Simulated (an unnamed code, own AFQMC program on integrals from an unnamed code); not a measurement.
# SiGeS (triplet): AFQMC on the coupled-cluster ladder at angle Ge1–Si2–S3 = 180.0°, cc-pVDZ, part 2 of 2

unnamed code, Gaussian basis, and an in-house AFQMC program on its integrals; all values are calculated; cc-pVDZ, frozen cores.

## (9) CCSDT(Q) on UHF

in.yaml

```yaml
crystal:
  periodic: [false, false, false]
  atoms:
    - {symbol: Ge, position_ang: [0.000000, 0.000000, 2.186933]}
    - {symbol: Si, position_ang: [0.000000, 0.000000, -0.125967]}
    - {symbol: S, position_ang: [0.000000, 0.000000, -2.060967]}
basis:
  gaussian: {orbitals: cc-pVDZ}
magnetization: {spin_polarized: true, initial_magnetization: 2}
correlation: {method: ccsdt_q, electrons: outside_noble_gas}
```

Run with:

```console
$ dft run in.yaml --threads 1 --pin off --events-out ev --progress --plain --max-ram 1382MiB
```

Standard output, cut to the lines that bear on the results:

```text
Functional definition: HF
  name "HF"
  cite "Fock, Z. Phys. 61, 126 (1930) doi:10.1007/BF01340294"
  parent pbe
[...]
1205 factors; integrals over basis functions are off by at most 1.5e-7 eV
[...]
mean field -75152.18313768 eV, -2761.7917903303 hartree, gradient 1.3e-6 eV, S^2 2.027187; 2 other end points of the search recorded, 0 dependent functions left out
determinant -75152.18313768 eV, -2761.7917903303 hartree, with singles and doubles -75160.14483116 eV, -2762.0843771690 hartree
determinant -75149.49504517 eV, -2761.6930047526 hartree, with singles and doubles -75157.40855096 eV, -2761.9838207266 hartree
determinant -75149.30655155 eV, -2761.6860777400 hartree, with singles and doubles -75157.07446465 eV, -2761.9715432810 hartree
24 core orbitals not correlated: weight in the atoms' cores, before any rotation towards them, 1.000 or more for the frozen orbitals, at most 0.000 for the correlated occupied ones
reference -75152.18313768 eV, -2761.7917903303 hartree; 8, 6 occupied and 31, 33 virtual orbitals, 1205 factors
second order -7.12077392 eV of doubles, -0.00000000 eV of singles
cycle   1  -7.58013167 eV  change   -4.6e-1 eV  update   1.3e-1
[...]
cycle  19  -8.42508641 eV  change    4.9e-7 eV  update   1.3e-6
perturbative correction -0.04077450 eV, -0.0014984352 hartree
Total energy: -75160.64899859 eV, -2762.1029049804 hartree
```

Wall time 23 s (1 thread of AMD EPYC 9R45 (Zen 5), shared host); peak memory 0.53 GiB.

From the report: ⟨S²⟩ of the determinant 2.027 (pure triplet: 2.00); correlation -8.4659 eV; T1 0.030; largest double amplitude 0.08.

## (10) Phaseless AFQMC, CISD trial on UHF

It reads the integrals that the CCSD(T) run on this determinant wrote.

Run with:

```console
$ afqmc ham --method phaseless --trial cisd --walkers 60 --populations 1 --least-time 40 --time-step 0.005 --steps-per-block 50 --equilibration-blocks 28 --max-blocks 300 --target-error 0.00045 --factor-cut 1e-05 --start spin_pure --seed 8230 --release-times 0.24,0.51,0.99,1.62,2.4 --release-step 0.03 --release-every 4 --taylor-order 6
```

Standard output:

```text
orbitals 39  electrons 8 6  factors 298 of 706
reference energy -2761.79178707 Eh
CCSD correlation -0.29262045 Eh in 14 cycles, weight of the determinant in the CISD state 0.8136
energy of the start -2762.083000 Eh
 block  time / (1/Eh)  mean weight  energy / Eh
     1     0.250  0.9972  -2762.076582
     2     0.500  0.9983  -2762.078326
     3     0.750  1.0010  -2762.082394
     4     1.000  0.9995  -2762.083593
     5     1.250  1.0000  -2762.089047
     6     1.500  0.9997  -2762.092923
     7     1.750  0.9988  -2762.094381
     8     2.000  1.0017  -2762.090593
     9     2.250  0.9991  -2762.094560
    10     2.500  1.0013  -2762.092813
    17     4.250  1.0006  -2762.086844
    25     6.250  1.0019  -2762.106913
    33     8.250  1.0005  -2762.087918
    41    10.250  0.9987  -2762.097795
    49    12.250  0.9986  -2762.103841
    57    14.250  0.9986  -2762.096891
    65    16.250  1.0002  -2762.097630
    73    18.250  0.9999  -2762.097344
    81    20.250  0.9996  -2762.104210
    89    22.250  0.9997  -2762.100673
    97    24.250  1.0013  -2762.090063
   105    26.250  1.0007  -2762.094264
   113    28.250  0.9976  -2762.092128
   121    30.250  1.0011  -2762.093454
   129    32.250  1.0011  -2762.101804
   137    34.250  1.0023  -2762.094905
   145    36.250  0.9994  -2762.092729
   153    38.250  0.9994  -2762.098731
   161    40.250  1.0030  -2762.103482
   169    42.250  0.9999  -2762.089349
   177    44.250  1.0012  -2762.106223
   185    46.250  1.0006  -2762.103077
   193    48.250  0.9999  -2762.107844
   201    50.250  1.0013  -2762.100001
   209    52.250  0.9996  -2762.110557
   217    54.250  1.0000  -2762.114848
   225    56.250  0.9978  -2762.114928
   233    58.250  0.9984  -2762.119917
   241    60.250  0.9991  -2762.098757
   249    62.250  0.9997  -2762.094284
   257    64.250  0.9979  -2762.092442
   265    66.250  0.9999  -2762.117057
   273    68.250  0.9979  -2762.089819
   281    70.250  1.0003  -2762.104665
   289    72.250  1.0005  -2762.092035
   297    74.250  0.9996  -2762.100394
   305    76.250  0.9975  -2762.106468
   313    78.250  0.9993  -2762.092188
   321    80.250  1.0012  -2762.109764
blocks merged  error / Eh  count
     1  0.000485  300
     2  0.000616  150
     4  0.000771  75
     8  0.000957  37
    16  0.001102  18
    32  0.001388  9
released: time / (1/Eh)  energy / Eh  error  mean overlap
  0.24  -2762.100092  0.000927  1.0125
  0.51  -2762.100426  0.000925  1.0186
  0.99  -2762.100250  0.001011  1.0315
  1.62  -2762.101538  0.000954  1.0524
  2.40  -2762.104040  0.001478  0.9980
energy -2762.100981 +/- 0.001102 Eh
```

Energy -75160.5966 ± 0.0300 eV. Caveats: constraint bias not in the error; error above the target. The error still grows with block length (0.0260 to 0.0378 eV), so the bar may be too small.

## (11) Phaseless AFQMC, single-determinant trial on UHF

It reads the integrals that the CCSD(T) run on this determinant wrote.

Run with:

```console
$ afqmc ham --method phaseless --trial hf --walkers 120 --populations 1 --least-time 40 --time-step 0.005 --steps-per-block 20 --equilibration-blocks 112 --max-blocks 600 --target-error 0.00135 --factor-cut 1e-05 --start spin_pure --seed 6981 --taylor-order 6
```

Standard output:

```text
orbitals 39  electrons 8 6  factors 298 of 706
reference energy -2761.79178707 Eh
CCSD correlation -0.29262045 Eh in 14 cycles, weight of the determinant in the CISD state 0.8136
energy of the start -2761.792248 Eh
 block  time / (1/Eh)  mean weight  energy / Eh
     1     0.100  0.9985  -2761.835324
     2     0.200  1.0019  -2761.877541
     3     0.300  1.0013  -2761.908633
     4     0.400  1.0005  -2761.935853
     5     0.500  1.0003  -2761.970158
     6     0.600  1.0027  -2761.987176
     7     0.700  1.0005  -2762.006833
     8     0.800  1.0020  -2762.013342
     9     0.900  1.0000  -2762.032082
    10     1.000  1.0002  -2762.032088
    18     1.800  1.0005  -2762.056309
    35     3.500  0.9996  -2762.095708
    52     5.200  0.9995  -2762.137087
    69     6.900  0.9963  -2762.134342
    86     8.600  1.0009  -2762.121992
   103    10.300  0.9984  -2762.085435
   120    12.000  0.9990  -2762.077660
   137    13.700  0.9994  -2762.104248
   154    15.400  1.0012  -2762.075207
   171    17.100  1.0000  -2762.061271
   188    18.800  0.9991  -2762.102593
   205    20.500  0.9992  -2762.110474
   222    22.200  0.9997  -2762.091697
   239    23.900  1.0003  -2762.102403
   256    25.600  0.9978  -2762.109386
   273    27.300  0.9994  -2762.107355
   290    29.000  1.0025  -2762.124876
   307    30.700  0.9994  -2762.085843
   324    32.400  0.9983  -2762.068164
   341    34.100  0.9992  -2762.069699
   358    35.800  0.9997  -2762.085350
   375    37.500  0.9999  -2762.107074
   392    39.200  1.0000  -2762.089775
   409    40.900  1.0008  -2762.081833
   426    42.600  0.9995  -2762.096387
   443    44.300  0.9997  -2762.094671
   460    46.000  1.0020  -2762.120930
   477    47.700  1.0006  -2762.082882
   494    49.400  0.9979  -2762.099696
   511    51.100  0.9989  -2762.109602
   528    52.800  1.0008  -2762.122187
   545    54.500  0.9989  -2762.094910
   562    56.200  1.0017  -2762.138889
   579    57.900  0.9994  -2762.150496
   596    59.600  0.9999  -2762.098706
   613    61.300  1.0001  -2762.126916
   630    63.000  1.0011  -2762.108705
   647    64.700  0.9983  -2762.113029
   664    66.400  0.9995  -2762.099005
   681    68.100  0.9995  -2762.100764
   698    69.800  0.9992  -2762.118742
blocks merged  error / Eh  count
     1  0.000825  600
     2  0.001099  300
     4  0.001452  150
     8  0.001803  75
    16  0.002169  37
    32  0.002812  18
    64  0.002694  9
energy -2762.103018 +/- 0.002812 Eh
```

Energy -75160.6521 ± 0.0765 eV. The run doesn't count as converged. Caveats: constraint bias not in the error; error not settled; error above the target.

## (12) Free-projection AFQMC, CISD trial on UHF

It reads the integrals that the CCSD(T) run on this determinant wrote.

Run with:

```console
$ afqmc ham --method free --trial cisd --walkers 60 --time-step 0.03 --max-blocks 80 --target-error 0.00045 --factor-cut 1e-05 --seed 948 --times 0,0.21,0.42,0.81,1.2,1.8,2.4,3 --taylor-order 8
```

Standard output:

```text
orbitals 39  electrons 8 6  factors 298 of 706
reference energy -2761.79178707 Eh
CCSD correlation -0.29262045 Eh in 14 cycles, weight of the determinant in the CISD state 0.8136
repeat  energy at the last time / Eh  error
    10  -2762.102315  0.001508
    20  -2762.102230  0.001401
    30  -2762.102954  0.001133
    40  -2762.101923  0.001094
    50  -2762.102190  0.000984
    60  -2762.101806  0.000934
    70  -2762.101473  0.000873
    80  -2762.101267  0.000816
time / (1/Eh)  energy / Eh  error  mean overlap
  0.00  -2762.084468  0.000241  1.2296
  0.21  -2762.089838  0.000329  1.2347
  0.42  -2762.093076  0.000345  1.2425
  0.81  -2762.096464  0.000436  1.2536
  1.20  -2762.098721  0.000496  1.2732
  1.80  -2762.100667  0.000568  1.2910
  2.40  -2762.101144  0.000807  1.3059
  3.00  -2762.101267  0.000816  1.3420
energy -2762.101267 +/- 0.000816 Eh
```

Energy -75160.6044 ± 0.0222 eV. Caveats: remainder of the start not in the error; error above the target.

## (13) All levels side by side

On the UHF determinant, counted from CCSDT(Q) (a yardstick, not exact):

```csv
level,energy (eV),from CCSDT(Q) (kJ/mol),statistical error (kJ/mol)
HF,-75152.1830,+816.8,
MP2,-75159.3038,+129.8,
CCSD,-75160.1457,+48.6,
CCSD(T),-75160.5588,+8.7,
CCSDT(Q),-75160.6490,0.0,
"Phaseless AFQMC, CISD trial, step 0.005, 60 walkers",-75160.5966,+5.1,2.9
"Free-projection AFQMC, CISD trial, step 0.03, 60 walkers",-75160.6044,+4.3,2.1
```

The functionals' totals stand on their own zeros and serve differences with other points: PBE -75212.727 eV; r2SCAN -75228.016 eV; PBE0 -75215.528 eV; B3LYP -75231.817 eV; wB97M-V -75225.565 eV; B2PLYP -75211.175 eV.

## (14) Outcome

The summary covers parts 1 to 2.

| quantity | value |
| --- | --- |
| CCSD(T) on UHF from CCSDT(Q) | +8.7 kJ/mol |
| Phaseless AFQMC, CISD trial on UHF from CCSDT(Q) | +5.1 ± 2.9 kJ/mol |
| Free-projection AFQMC, CISD trial on UHF from CCSDT(Q) | +4.3 ± 2.1 kJ/mol |

**Reading.** On UHF the phaseless walk with the CISD trial lies +5.1 kJ/mol from CCSDT(Q), within three error bars. Free projection has no constraint; at the last time it gives +4.3 ± 2.1 kJ/mol, and from a start that isn't spin pure other spins can mix in. Error bars are statistical and leave out the constraint, the time step and what remains of the start.
